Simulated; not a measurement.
# GaAs: response at fixed volumes

Aim: for GaAs, find the volume at zero pressure and see how it responds at chosen volumes.

Program: an electronic-structure code. Level of theory: DFT PBE, scalar-relativistic, plane waves, PAW. These are calculated values, not measurements.

**Experimental background.**

“Raman spectroscopy of wurtzite and zinc-blende GaAs nanowires: polarization dependence, selection rules and strain effects”, 2009, arxiv:0910.5266 reports, for a bulk crystal of GaAs: Raman line 267.2 cm⁻¹.

“Evidence of valence band perturbations in GaAsN/GaAs(001): A combined variable-angle spectroscopic ellipsometry and modulated photoreflectance investigation”, 2008, arxiv:0805.2212 reports, for a bulk crystal of GaAs at 300 K: band gap 1.418 ± 0.005 eV (direct).

The runs below are set against these values where they give the same quantity.

### Step 1. The structure to begin with

Symmetry: F-43m, No. 216, cubic system. The conventional cell has a = 5.627 Å, b = 5.627 Å, c = 5.627 Å, α = 90.00°, β = 90.00°, γ = 90.00°. Around Ga (site symmetry -43m) lie 4 As at 2.44 Å. As (site symmetry -43m) is surrounded by 4 Ga at 2.44 Å.

As a file:

```xyz
2
Lattice="0.0000 2.8135 2.8135 2.8135 0.0000 2.8135 2.8135 2.8135 0.0000" Properties=species:S:1:pos:R:3 pbc="T T T"
Ga    0.0000    0.0000    0.0000
As    1.4068    1.4068    1.4068
```

This is a trial structure built by rule; it need not be a known or stable form of this composition.

The cell is the ideal cubic zincblende prototype; whether it is the stable structure of this composition wasn't checked.

### Step 2. Seeking zero pressure, try 1

The input, input.yaml:

```yaml
crystal:
  lattice:
    - [0.0, 2.8135433318, 2.8135433318]
    - [2.8135433318, 0.0, 2.8135433318]
    - [2.8135433318, 2.8135433318, 0.0]
  atoms:
    - { symbol: Ga, position: [0.0, 0.0, 0.0] }
    - { symbol: As, position: [0.25, 0.25, 0.25] }
basis:
  ecutwfc: 420
kpoints:
  mp_grid: { grid: [6, 6, 6] }
hamiltonian:
  xc: pbe
scf:
  occupations: { method: gaussian, width: 0.05 }
output:
  forces: true
  stress: true
  eigenvalues: true
```

Launch:

```sh
dft run input.yaml --threads 4 --pin off --max-ram 12288MiB --backend cpu --events-out ev --progress --plain --runs-dir out
```

What it wrote (excerpt; [...] marks lines left out):

```text
[...]
SCF converged after 6 iterations
Free energy (F): -8639.798910 eV
[...]
E sigma→0 (E₀):  -8639.798910 eV
Fermi energy:    8.697883 eV
[...]
--- Forces (eV/Å), atoms counted from 1 ---
  atom   1  Ga     0.00000000     0.00000000     0.00000000
  atom   2  As    -0.00000000     0.00000000     0.00000000
[...]
--- Stress (GPa, compression-positive) ---
        4.375363      -0.000000       0.000000
       -0.000000       4.375363       0.000000
       -0.000000       0.000000       4.375363
  P = ⅓ Tr σ = 4.3754 GPa (43.754 kbar)
--- Band table (eV; the first three rows and the last of 16) ---
  k-point 0: bands = ["-26.7574", "-26.7574", "-26.7574", "-26.7471", "-26.7471", "-6.4326", "-6.4326", "-6.4326", "-6.3503", "-6.3503", "-4.4453", "8.3855", "8.3855", "8.3855", "9.0059", "12.1228", "12.1228", "12.1228"]
[...]
```

Wall time 0.44 s (4 threads of Intel Xeon Platinum 8488C (Sapphire Rapids), shared host); peak memory 0.38 GiB.

### Step 3. Coarse point 2 of the search for the rest volume

input.yaml, as its differences from that of step 2:

```diff
@@ -2,5 +2,5 @@
   lattice:
-    - [0.0, 2.8135433318, 2.8135433318]
-    - [2.8135433318, 0.0, 2.8135433318]
-    - [2.8135433318, 2.8135433318, 0.0]
+    - [0.0, 2.8473311508, 2.8473311508]
+    - [2.8473311508, 0.0, 2.8473311508]
+    - [2.8473311508, 2.8473311508, 0.0]
   atoms:
```

Launch:

```sh
dft run input.yaml --threads 4 --pin off --max-ram 12288MiB --backend cpu --events-out ev --progress --plain --runs-dir out
```

What it wrote (excerpt; [...] marks lines left out):

```text
[...]
SCF converged after 6 iterations
Free energy (F): -8639.829188 eV
[...]
E sigma→0 (E₀):  -8639.829188 eV
Fermi energy:    8.079961 eV
[...]
--- Forces (eV/Å), atoms counted from 1 ---
  atom   1  Ga     0.00000000     0.00000000     0.00000000
  atom   2  As    -0.00000000    -0.00000000     0.00000000
[...]
--- Stress (GPa, compression-positive) ---
        1.684892       0.000000      -0.000000
       -0.000000       1.684892       0.000000
        0.000000       0.000000       1.684892
  P = ⅓ Tr σ = 1.6849 GPa (16.849 kbar)
--- Band table (eV; the first three rows and the last of 16) ---
  k-point 0: bands = ["-27.2021", "-27.2021", "-27.2021", "-27.1932", "-27.1932", "-6.8569", "-6.8569", "-6.8569", "-6.7835", "-6.7835", "-4.6744", "7.9002", "7.9002", "7.9002", "8.2522", "11.6275", "11.6275", "11.6275"]
[...]
```

It took 0.48 s on 4 threads of Intel Xeon Platinum 8488C (Sapphire Rapids), shared host; peak memory 0.39 GiB.

### Step 4. Seeking zero pressure, try 3

input.yaml, as its differences from that of step 3:

```diff
@@ -2,5 +2,5 @@
   lattice:
-    - [0.0, 2.8473311508, 2.8473311508]
-    - [2.8473311508, 0.0, 2.8473311508]
-    - [2.8473311508, 2.8473311508, 0.0]
+    - [0.0, 2.8718990004, 2.8718990004]
+    - [2.8718990004, 0.0, 2.8718990004]
+    - [2.8718990004, 2.8718990004, 0.0]
   atoms:
```

Launch:

```sh
dft run input.yaml --threads 4 --pin off --max-ram 12288MiB --backend cpu --events-out ev --progress --plain --runs-dir out
```

What it wrote (excerpt; [...] marks lines left out):

```text
[...]
SCF converged after 6 iterations
Free energy (F): -8639.835388 eV
[...]
E sigma→0 (E₀):  -8639.835372 eV
Entropy (-TS):   -0.000031 eV (-0.015 meV/atom)
Fermi energy:    7.651361 eV
[...]
--- Forces (eV/Å), atoms counted from 1 ---
  atom   1  Ga     0.00000000    -0.00000000    -0.00000000
  atom   2  As    -0.00000000     0.00000000    -0.00000000
[...]
--- Stress (GPa, compression-positive) ---
        0.004990      -0.000000      -0.000000
       -0.000000       0.004990       0.000000
        0.000000       0.000000       0.004990
  P = ⅓ Tr σ = 0.0050 GPa (0.050 kbar)
--- Band table (eV; the first three rows and the last of 16) ---
  k-point 0: bands = ["-27.5140", "-27.5140", "-27.5140", "-27.5060", "-27.5060", "-7.1560", "-7.1560", "-7.1560", "-7.0884", "-7.0884", "-4.8353", "7.5624", "7.5624", "7.5624", "7.7257", "11.2808", "11.2808", "11.2808"]
[...]
```

Run time: 0.44 s. Hardware: 4 threads of Intel Xeon Platinum 8488C (Sapphire Rapids), shared host; peak memory 0.39 GiB.

Symmetry fixes shape and atoms, so only the volume is sought, on a coarse mesh:

| try | volume (Å³/atom) | pressure (GPa) |
| --- | --- | --- |
| 1 | 22.272 | 4.38 |
| 2 | 23.084 | 1.68 |
| 3 | 23.687 | 0.00 |

### Step 5. Single point at 1.000 V0

The input, input.yaml:

```yaml
crystal:
  lattice:
    - [0.0, 2.8719, 2.8719]
    - [2.8719, 0.0, 2.8719]
    - [2.8719, 2.8719, 0.0]
  atoms:
    - { symbol: Ga, position: [0.0, 0.0, 0.0] }
    - { symbol: As, position: [0.25, 0.25, 0.25] }
basis:
  ecutwfc: 420
kpoints:
  mp_grid: { grid: [10, 10, 10] }
hamiltonian:
  xc: pbe
scf:
  occupations: { method: fermi_dirac, width: 0.15 }
output:
  forces: true
  stress: true
  eigenvalues: true
```

Launch:

```sh
dft run input.yaml --threads 4 --pin off --max-ram 12288MiB --backend cpu --events-out ev --progress --plain --runs-dir out
```

What it wrote (excerpt; [...] marks lines left out):

```text
Warning: RAYON_NUM_THREADS=4 ignored (pool sized by the plan → 4); use --threads N
[...]
Pseudopotentials: kind: paw
Pseudopotential: Ga, paw, valence charge 13, recommended cutoff 420 eV (normal), Ga.paw
Pseudopotential: As, paw, valence charge 15, recommended cutoff 420 eV (normal), As.paw
Functional definition: PBE
[...]
Crystal: 2 atoms, lattice volume = 47.374 Å³
Basis set: ecut = 420 eV, 941 PW (Γ), exchange–correlation on 60×60×60 points (8 copies of the dense FFT grid, shifted against one another)
Bands: 18, of which v1, the nominal top of the filled ones, is band 14 counted from 1 (13 counted from 0)
Symmetry: 24 space group operations
Space group: F-43m (ITA 216), of the structure as read, at distance tolerance 3.6e-5 Å
k-points: 47 of 1000 (time reversal used)
[...]
SCF iter   1: F=—  HF=-8639.861784 eV  |F-HF|=—  |Δ(HF+E_count)|=         —  Δρ=1.92e-3  dr2=3.13e-3  ethr=1.77e-3  ⟨swp⟩=5.0  Hψ=3854  notcnv=0
[...]
SCF iter   6: F=-8639.860618 eV  HF=-8639.860618 eV  |F-HF|=6.80e-9  |Δ(HF+E_count)|=   6.32e-7  Δρ=4.69e-6  dr2=1.12e-8  ethr=3.57e-10  ⟨swp⟩=5.6  Hψ=3901  notcnv=0
[...]
SCF converged after 6 iterations
Free energy (F): -8639.860618 eV
[...]
E sigma→0 (E₀):  -8639.859277 eV
Entropy (-TS):   -0.002682 eV (-1.341 meV/atom)
Fermi energy:    7.937467 eV
[...]
--- Forces (eV/Å), atoms counted from 1 ---
  atom   1  Ga     0.00000000    -0.00000000    -0.00000000
  atom   2  As    -0.00000000    -0.00000000     0.00000000
[...]
--- Stress (GPa, compression-positive) ---
        0.092352       0.000000      -0.000000
        0.000000       0.092352       0.000000
       -0.000000       0.000000       0.092352
  P = ⅓ Tr σ = 0.0924 GPa (0.924 kbar)
--- Band table (eV; the first three rows and the last of 47) ---
  k-point 0: bands = ["-27.5351", "-27.5351", "-27.5351", "-27.5270", "-27.5270", "-7.1495", "-7.1495", "-7.1495", "-7.0816", "-7.0816", "-4.8448", "7.5524", "7.5524", "7.5524", "7.7193", "11.2788", "11.2788", "11.2788"]
[...]
```

Wall time 0.86 s (4 threads of Intel Xeon Platinum 8488C (Sapphire Rapids), shared host); peak memory 0.44 GiB.

### Step 6. Phonons at Γ at 1.000 V0

input.yaml, as its differences from that of step 5:

```diff
@@ -17,4 +17,5 @@
 output:
-  forces: true
-  stress: true
   eigenvalues: true
+phonons:
+  method: dfpt
+  eigenvectors: true
```

Launch:

```sh
dft run input.yaml --threads 4 --pin off --max-ram 12288MiB --backend cpu --events-out ev --progress --plain --runs-dir out
```

What it wrote (excerpt; [...] marks lines left out):

```text
Warning: RAYON_NUM_THREADS=4 ignored (pool sized by the plan → 4); use --threads N
zone centre: on kpoints.mp_grid the ground state, and the responses unless they are solved on pairs of k-points, stand on 102 of the mesh's 1000 k-points, reduced under 8 symmetry operations, with k and −k counted as one. Each operation leaves every solved displacement unchanged or reverses it
[...]
[... 4 set-up lines as earlier in the session ...]
[...]
Crystal: 2 atoms, lattice volume = 47.374 Å³
Basis set: ecut = 420 eV, 941 PW (Γ), exchange–correlation on 60×60×60 points (8 copies of the dense FFT grid, shifted against one another)
Bands: 18, of which v1, the nominal top of the filled ones, is band 14 counted from 1 (13 counted from 0)
[...]
SCF converged after 9 iterations
Free energy (F): -8639.860618 eV
[...]
E sigma→0 (E₀):  -8639.859277 eV
Entropy (-TS):   -0.002682 eV (-1.341 meV/atom)
Fermi energy:    7.937378 eV
[...]
--- Band table (eV; the first three rows and the last of 102) ---
  k-point 0: bands = ["-27.5355", "-27.5355", "-27.5355", "-27.5274", "-27.5274", "-7.1497", "-7.1497", "-7.1497", "-7.0817", "-7.0817", "-4.8449", "7.5523", "7.5523", "7.5523", "7.7192", "11.2788", "11.2788", "11.2788"]
[...]
--- Phonons (Γ-DFPT): 2 representative perturbations + reference, on 102 of 1000 k-points (Σ response iterations 6) ---
  k mesh reduced under 8 symmetry operations, with k and −k counted as one. Each operation leaves every solved displacement unchanged or reverses it
  ASR residual: 2.424e-6 → 0.000e0 eV/Å²; symmetrization residual: 5.726e-6 eV/Å²
  ASR residual per site (eV/Å²): 2.42e-6 8.18e-7
  Γ frequencies (cm⁻¹): 0.00 0.00 0.00 251.07 251.07 251.07
  non-analytic LO–TO correction: not included (Born effective charges unavailable; polar crystals: no LO–TO splitting at Γ)
```

It took 5.8 s on 4 threads of Intel Xeon Platinum 8488C (Sapphire Rapids), shared host; peak memory 0.68 GiB.

Optical levels at the zone centre, without the three acoustic modes (i: imaginary):

| cm⁻¹ | meV | modes |
| --- | --- | --- |
| 251 | 31.1 | 3 |

Displacements in the lowest optical mode (251 cm⁻¹), eigenvector over the root of the mass, scaled so that the longest move is 1. It is one member of a degenerate level, so its direction within the level is arbitrary.

| atom | x | y | z |
| --- | --- | --- | --- |
| Ga1 | 0.00 | -0.98 | 0.18 |
| As2 | 0.00 | 0.92 | -0.17 |

[end of part 1 of 2]
